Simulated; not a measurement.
# TiNH2+ (septet): inputs that go wrong

4 inputs are run for TiNH2+ (septet) as typed; the log has to tell whether the result can be used and what must change.

The runs use an electronic-structure code, Gaussian basis; the settings change from run to run.

25 further runs of the same task are left out: 11 for a known fault of the program, 5 that didn't finish, 9 set aside as unsound or not needed. Runs told in other sessions of the task aren't counted.

### 1 The geometry

The geometry is a PBE0/def2-TZVP stationary point (not a proven minimum) of the parent state, kept for this charge and spin.

4 atoms, charge 1, spin multiplicity 7.

Atoms are counted from 1 here; the program's logs count them from 0.

Bond lengths: Ti1–N2 2.213 Å, N2–H3 1.023 Å, N2–H4 1.024 Å. Angles: Ti1–N2–H3 125.8°, Ti1–N2–H4 126.9°, H3–N2–H4 107.3°.

As a file:

```xyz
4

Ti    0.00000   -0.00001    0.57413
N     0.00000   -0.00067   -1.63882
H     0.00000    0.82910   -2.23776
H     0.00000   -0.81955   -2.25394
```

### 2 Try 1

Input file in.yaml:

```yaml
crystal:
  periodic: [false, false, false]
  atoms:
    - {symbol: Ti, position_ang: [0.000000, -0.000006, 0.574128]}
    - {symbol: N, position_ang: [0.000000, -0.000668, -1.638816]}
    - {symbol: H, position_ang: [0.000000, 0.829097, -2.237756]}
    - {symbol: H, position_ang: [0.000000, -0.819548, -2.253941]}
basis:
  gaussian: {orbitals: def2-SVP}
total_charge: 1
magnetization: {spin_polarized: true, initial_magnetization: 6}
correlation: {method: mp2, electrons: valence}
charge: 1
output: {forces: true}
```

Started as:

```sh
dft run in.yaml --threads 1 --pin off --events-out ev --progress --plain --max-ram 2393MiB
```

The log of the run:

```text
Error: YAML parse error: error: line 13 column 1: unknown field `charge`, expected one of crystal, accuracy, basis, kpoints, hamiltonian, magnetization, projection, total_charge, correlation, batch, efield, external_charges, scf, relax, neb, saddle, md, ramp, phonons, dielectric, real_time, elastic, magnetic_configurations, gw, evaluate, workflow, output, checkpoint, execution
  --> <input>:13:1
   |
11 | magnetization: {spin_polarized: true, initial_magnetization: 6}
12 | correlation: {method: mp2, electrons: valence}
13 | charge: 1
   | ^ unknown field `charge`, expected one of crystal, accuracy, basis, kpoints, hamiltonian, magnetization, projection, total_charge, correlation, batch, efield, external_charges, scf, relax, neb, saddle, md, ramp, phonons, dielectric, real_time, elastic, magnetic_configurations, gw, evaluate, workflow, output, checkpoint, execution
14 | output: {forces: true}
   |
```

Wall time 0.03 s (1 thread of Arm Neoverse V2, shared host).

What is wrong: The run was refused. The input holds a key that the program doesn't read here. To mend it, remove it or spell it as the reference does.

### 3 Try 2

Input file in.yaml:

```yaml
crystal:
  periodic: [false, false, false]
  atoms:
    - {symbol: Ti, position_ang: [0.000000, -0.000006, 0.574128]}
    - {symbol: N, position_ang: [0.000000, -0.000668, -1.638816]}
    - {symbol: H, position_ang: [0.000000, 0.829097, -2.237756]}
    - {symbol: H, position_ang: [0.000000, -0.819548, -2.253941]}
basis:
  gaussian: {orbitals: def2-SVP}
total_charge: 1
magnetization: {spin_polarized: false, initial_magnetization: 6}
correlation: {method: fic_mrcisd_q, electrons: outside_noble_gas, active_space: {window: {electrons: 8, orbitals: 8}, states: [{multiplicity: 7, weights: [1, 1]}], root: 2}}
```

Same command.

The log of the run:

```text
Error: the active space averages no state 2, counted from zero
```

Wall time 0.03 s (1 thread of Arm Neoverse V2, shared host).

**Diagnosis.** The run was refused. The root asked for lies beyond the states averaged. To mend it, average more states or name a lower root.

### 4 Try 3

Input file in.yaml:

```yaml
crystal:
  periodic: [false, false, false]
  atoms:
    - {symbol: Ti, position_ang: [0.000000, -0.000006, 0.574128]}
    - {symbol: N, position_ang: [0.000000, -0.000668, -1.638816]}
    - {symbol: H, position_ang: [0.000000, 0.829097, -2.237756]}
    - {symbol: H, position_ang: [0.000000, -0.819548, -2.253941]}
basis:
  gaussian: {orbitals: def2-SVP}
total_charge: 1
magnetization: {spin_polarized: false, initial_magnetization: 6}
correlation: {method: ccsd_t, frozen_orbitals: {Ti: 20}}
scf: {lower_state_search: off}
```

Launched as before.

The log of the run:

```text
Functional definition: HF
  name "HF"
  cite "Fock, Z. Phys. 61, 126 (1930) doi:10.1007/BF01340294"
  parent pbe
  exchange = exact_x
  correlation = 0
these checks for a lower state are left out or cut short: stability, starts, cluster_reference, orbital_swaps, neighbouring_geometries, increment
Error: "frozen_orbitals" has no count for N
```

Wall time 0.03 s (1 thread of Arm Neoverse V2, shared host).

Diagnosis: The run was refused. The frozen-orbital counts are incomplete or too large. Fix: leave frozen_orbitals out, or give each element a count that its core has.

### 5 Try 4

Input file in.yaml:

```yaml
crystal:
  periodic: [false, false, false]
  atoms:
    - {symbol: Ti, position_ang: [0.000000, -0.000006, 0.574128]}
    - {symbol: N, position_ang: [0.000000, -0.000668, -1.638816]}
    - {symbol: H, position_ang: [0.000000, 0.829097, -2.237756]}
    - {symbol: H, position_ang: [0.000000, -0.819548, -2.253941]}
basis:
  gaussian: {orbitals: def2-SVP}
total_charge: 1
correlation: {active_space: {window: {electrons: 8, orbitals: 8}}}
scf: {lower_state_search: off}
magnetization: {spin_polarized: true, initial_magnetization: 6}
```

The command is unchanged.

The log of the run:

```text
Error: invalid value for `correlation.active_space`: it starts from restricted Hartree–Fock orbitals; set hamiltonian.xc: hf without magnetization.spin_polarized
```

Run time: 0.03 s. Hardware: 1 thread of Arm Neoverse V2, shared host.

What is wrong: The run was refused. An active space is asked on unrestricted orbitals. Fix: drop spin_polarized: true.

### 6 How the runs ended

```csv
try,level,ended,cause,time
1,MP2 on UHF/def2-SVP,refused,the input holds a key that the program doesn't read here,0.03 s
2,"MRCISD+Q(8,8)/def2-SVP",refused,the root asked for lies beyond the states averaged,0.03 s
3,CCSD(T) on ROHF/def2-SVP,refused,the frozen-orbital counts are incomplete or too large,0.03 s
4,"CASSCF(8,8)/def2-SVP",refused,an active space is asked on unrestricted orbitals,0.03 s
```

4 refused.
